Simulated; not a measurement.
# Be³⁺ in 1s1: an all-electron calculation

What are the levels of the beryllium ion Be3+, how large are its shells, and how does its energy divide?

Program: a radial shooting solver on a logarithmic mesh, Libxc functionals. Level of theory: non-relativistic Kohn-Sham, XLYP, spin-polarised, spherical densities, point nucleus; open shells are filled with parallel spins first. These are calculated values, not measurements, unless marked.

### Step 1. Starting point

* element: beryllium (Z = 4)
* charge: +3
* electrons: 1
* configuration: 1s1

The outer shells:

Be³⁺
```
1s [↑ ]
```

In the logs a row gives level, spin channel, occupation and eigenvalue; Etot, Ekin, Encl (electron-nucleus), Eh (Hartree) and Exc are energies, all in hartree; err is the last residual, it the number of iterations.

### Step 2. Self-consistent calculation

Input:

```text
Z 4
configuration 1s1
relativity non-relativistic
functional xlyp
spin polarised
nucleus point
```

The log of the run:

```text
1s      1   1.0000          -7.08271622
Etot -7.997205201427894
Ekin 7.997205201422302
Encl -15.996513659003622
Eh 1.245585983687699
Exc -1.2434827275342726
err 5.763801874352648e-11
it 13
```

### Step 3. Shells

From the orbitals of this run (lengths in bohr):

```
level  occupation  energy (eV)     <r>  outermost maximum (interpolated)  90 % within  nodes
1s up           1      -192.73  0.3771                             0.249        0.672      0
```

The radial density on a logarithmic grid:

```
r (bohr)  4πr²ρ (e/bohr)
  0.0135         0.04261
  0.0171         0.06585
  0.0213         0.09956
  0.0269          0.1514
  0.0337          0.2243
  0.0421          0.3278
  0.0531          0.4769
  0.0665          0.6700
  0.0838          0.9258
   0.105           1.222
   0.131           1.545
   0.165           1.863
   0.207           2.086
   0.259           2.149
   0.327           1.986
   0.409           1.614
   0.515           1.097
   0.645          0.6162
   0.806          0.2695
    1.02         0.08259
    1.27         0.01772
```

Radial Coulomb (F) and exchange (G) integrals, eV:

```
integral  shells   value
      F0  1s, 1s  67.788
```

X-ray form factor f at sin θ/λ (1/Å): 0.05: 1.00, 0.15: 0.97, 0.25: 0.92, 0.4: 0.81, 0.6: 0.64, 1: 0.35, 1.5: 0.15.

### Step 4. Results

```
                        quantity                    value
                    total energy         -7.99721 hartree
exchange-correlation share of it                  15.55 %
                            −T/E                   1.0000
          highest occupied level        1s up, -192.73 eV
    most extended occupied level  1s up, <r> = 0.377 bohr
 radius at density 0.001 e/bohr³                1.25 bohr
    maxima of the radial density                        1
         ionisation energy, NIST       217.72 (theory) eV
```

1 principal shells are occupied and 1 maxima appear in the radial density. −T/E = 1.0000, near the virial value of 1. Minus the highest eigenvalue, 192.73 eV, is 89 % of the tabulated ionisation energy (217.72 eV); the potential of a semilocal functional falls off too fast, so its top eigenvalue is too shallow. 

Run time: the run behind this took 0.03 s on one thread (processor not recorded).
